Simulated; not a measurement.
# C₈H₇ClO₂: one molecule under many settings, part 2 of 2

Gaussian basis; the settings change from run to run.

## 9. PBEsol/6-31G

Set apart from the defaults: a point charge of -1.00 e beside it, the search for lower states set to light.

Contents of in.yaml:

```yaml
crystal:
  periodic: [false, false, false]
  atoms:
    - {symbol: C, position_ang: [2.274495, -1.778023, -1.363507]}
    - {symbol: O, position_ang: [1.782641, -1.535780, -0.063728]}
    - {symbol: C, position_ang: [0.764771, -0.674401, 0.082612]}
    - {symbol: C, position_ang: [0.153688, 0.004513, -0.972250]}
    - {symbol: C, position_ang: [-0.888556, 0.870307, -0.708275]}
    - {symbol: C, position_ang: [-1.339969, 1.077017, 0.594086]}
    - {symbol: C, position_ang: [-2.452442, 2.016741, 0.767110]}
    - {symbol: O, position_ang: [-3.004498, 2.617971, -0.093892]}
    - {symbol: Cl, position_ang: [-2.993071, 2.243749, 2.462797]}
    - {symbol: C, position_ang: [-0.720755, 0.392139, 1.641479]}
    - {symbol: C, position_ang: [0.318213, -0.472577, 1.390452]}
    - {symbol: H, position_ang: [3.084225, -2.495797, -1.249892]}
    - {symbol: H, position_ang: [2.664070, -0.862118, -1.818634]}
    - {symbol: H, position_ang: [1.500432, -2.204954, -2.008759]}
    - {symbol: H, position_ang: [0.483592, -0.136942, -1.992162]}
    - {symbol: H, position_ang: [-1.372452, 1.404167, -1.516861]}
    - {symbol: H, position_ang: [-1.062066, 0.544234, 2.656532]}
    - {symbol: H, position_ang: [0.807670, -1.010215, 2.192901]}
basis:
  gaussian: {orbitals: 6-31G, point_charges: [{charge: -1.00, position_ang: [7.018, -0.040, 0.052]}]}
hamiltonian: {xc: {name: PBEsol}}
scf: {lower_state_search: light}
output: {forces: true}
```

On the command line:

```sh
> dft run in.yaml --threads 4 --pin off --events-out ev --progress --plain --max-ram 46080MiB --backend cpu
```

Log (excerpt; [...] marks lines left out):

```text
Functional definition: PBEsol
  name "PBEsol"
  cite "Perdew et al., Phys. Rev. Lett. 100, 136406 (2008) doi:10.1103/PhysRevLett.100.136406"
  cite "Perdew, Burke & Ernzerhof, Phys. Rev. Lett. 77, 3865 (1996) doi:10.1103/PhysRevLett.77.3865"
  parent pbesol
[...]
1531 factors; integrals over basis functions are off by at most 1.9e-4 eV
[...]
mean field -24934.81721037 eV, -916.3376310549 hartree, gradient 5.8e-5 eV, S^2 0.000000; 0 other end points of the search recorded, 0 dependent functions left out
[...]
reference -24934.81724191 eV, -916.3376322141 hartree; 44, 44 occupied and 73, 73 virtual orbitals, 1531 factors
Total energy: -24934.81724191 eV, -916.3376322141 hartree
Atom 0 at     2.274495    -1.778023    -1.363507 Å, force     0.549034    -0.239360    -0.819669 eV/Å
Atom 1 at     1.782641    -1.535780    -0.063728 Å, force     0.236714    -0.524560     0.989265 eV/Å
[...]
Atom 8 at    -2.993071     2.243749     2.462797 Å, force    -0.617445     0.250073     1.921605 eV/Å
Atom 9 at    -0.720755     0.392139     1.641479 Å, force    -0.006525    -0.061385     0.347587 eV/Å
Atom 10 at     0.318213    -0.472577     1.390452 Å, force     0.041638    -0.129632     0.365383 eV/Å
Atom 11 at     3.084225    -2.495797    -1.249892 Å, force     0.356631    -0.167113     0.035584 eV/Å
Atom 12 at     2.664070    -0.862118    -1.818634 Å, force     0.239508     0.307198    -0.160791 eV/Å
Atom 13 at     1.500432    -2.204954    -2.008759 Å, force    -0.370887    -0.192468    -0.306377 eV/Å
Atom 14 at     0.483592    -0.136942    -1.992162 Å, force     0.172708    -0.049855    -0.428136 eV/Å
Atom 15 at    -1.372452     1.404167    -1.516861 Å, force    -0.216352     0.250733    -0.347122 eV/Å
Atom 16 at    -1.062066     0.544234     2.656532 Å, force    -0.143557     0.078945     0.432864 eV/Å
Atom 17 at     0.807670    -1.010215     2.192901 Å, force     0.244581    -0.203235     0.273492 eV/Å
Dipole moment:     1.170257    -0.819266    -0.552755 e Å
```

Run time: 2 s. Hardware: 4 threads of AMD EPYC 7R13, shared host.

Largest force 3.952 eV/Å, dipole 7.36 D.

## 10. wB97X/def2-TZVPD

Set apart from the defaults: charge +1, multiplicity 2.

Changes to in.yaml since step 9:

```diff
@@ -22,5 +22,6 @@
 basis:
-  gaussian: {orbitals: 6-31G, point_charges: [{charge: -1.00, position_ang: [7.018, -0.040, 0.052]}]}
-hamiltonian: {xc: {name: PBEsol}}
-scf: {lower_state_search: light}
+  gaussian: {orbitals: def2-TZVPD}
+total_charge: 1
+magnetization: {spin_polarized: true, initial_magnetization: 1}
+hamiltonian: {xc: {name: wB97X}}
 output: {forces: true}
```

On the command line:

```sh
> dft run in.yaml --threads 4 --pin off --events-out ev --progress --plain --max-ram 46080MiB --backend cuda --devices 0, --max-vram 37GiB
```

Log (excerpt; [...] marks lines left out):

```text
Functional definition: wB97X
  name "wB97X"
  cite "Chai & Head-Gordon, J. Chem. Phys. 128, 084106 (2008) doi:10.1063/1.2834918"
  cite "Becke, J. Chem. Phys. 107, 8554 (1997) doi:10.1063/1.475007"
[...]
  # The coefficients of nought are those of the uniform gas.
[...]
      + exact_x_lr(omega)
[...]
      + integral(e_c_pw_opposite_spin*poly(b97_u_opposite, 1, cos1, cos2, cos3, cos4))
2406 factors; their error is unknown
755 factors; integrals over basis functions are off by at most 3.4e-5 eV
[...]
mean field -25019.56193260 eV, -919.4519421549 hartree, gradient 3.9e-5 eV, S^2 0.795816; 2 other end points of the search recorded, 0 dependent functions left out
[...]
reference -25019.56186950 eV, -919.4519398359 hartree; 44, 43 occupied and 441, 442 virtual orbitals, 2406 factors
Total energy: -25019.56186950 eV, -919.4519398359 hartree
[...]
Atom 8 at    -2.993071     2.243749     2.462797 Å, force     0.331295    -0.181737    -0.739969 eV/Å
Atom 9 at    -0.720755     0.392139     1.641479 Å, force     0.444675    -0.468099     0.586373 eV/Å
Atom 10 at     0.318213    -0.472577     1.390452 Å, force    -0.663506     0.349071     1.596003 eV/Å
Atom 11 at     3.084225    -2.495797    -1.249892 Å, force    -0.065657     0.052710     0.029955 eV/Å
Atom 12 at     2.664070    -0.862118    -1.818634 Å, force    -0.026629    -0.047568     0.172643 eV/Å
Atom 13 at     1.500432    -2.204954    -2.008759 Å, force     0.018406     0.004701     0.180250 eV/Å
Atom 14 at     0.483592    -0.136942    -1.992162 Å, force    -0.028520     0.023164     0.010835 eV/Å
Atom 15 at    -1.372452     1.404167    -1.516861 Å, force     0.009078    -0.002936    -0.034558 eV/Å
Atom 16 at    -1.062066     0.544234     2.656532 Å, force     0.019505    -0.017055     0.000271 eV/Å
Atom 17 at     0.807670    -1.010215     2.192901 Å, force    -0.001858    -0.001494     0.020684 eV/Å
Dipole moment:     1.317292    -1.054316    -0.616012 e Å
```

Run time: 19 s. Hardware: 1 × H100 (card shared with other runs) with 4 threads of AMD EPYC 7R13, shared host; peak host memory 1.5 GiB.

Largest force 2.850 eV/Å, ⟨S²⟩ 0.796.

## 11. The runs in one table

```tsv
level	charge	multiplicity	geometry	functions	energy (eV)	time
B3LYP5/x2c-TZVPPall	1	2	relaxed	450	-25059.694	7 s
wB97M-V/ANO-RCC-VTZP	1	2	relaxed	432	-25063.113	19 s
B3LYP/ANO-RCC-VTZP	0	1	relaxed	432	-25078.911	9 s
PBE/pcseg-2	0	1	relaxed	432	-25012.763	10 s
BLYP/aug-cc-pVTZ	0	1	relaxed	671	-25027.760	3.6 s
PBEsol/def2-TZVPP	1	2	relaxed, point charge	450	-24937.613	6.5 s
B97/6-31G	0	1	relaxed	117	-25016.158	2.1 s
PBEsol/6-31G	0	1	relaxed, point charge	117	-24934.817	2 s
wB97X/def2-TZVPD	1	2	relaxed	485	-25019.562	19 s
```

## 12. Outcome

What follows sums up all 2 parts.

| quantity | value |
| --- | --- |
| runs | 9 |
| quickest | PBEsol/6-31G, 2 s |
| slowest | wB97M-V/ANO-RCC-VTZP, 19 s |
| spread of total energies, same state and geometry | 66.1 eV |
| dipole, same state and geometry | 5.34 to 5.64 D |

What this shows: Run time spans a factor of 9, from PBEsol/6-31G to wB97M-V/ANO-RCC-VTZP. The jobs differ in tasks and options as well as level. The totals spread over 66 eV; they can't be compared across methods or bases. Some of these runs are scalar-relativistic and others not, which shifts the totals of all-electron atoms past neon by eV; core potentials, where a basis has them, take the core out of the total altogether. At the PBE0-D4/def2-TZVP geometry and in the same state, runs without warnings or point charges leave forces up to 3.27 eV/Å (B97/6-31G). At that geometry and state the dipole changes by 6 % between the lowest and highest value.
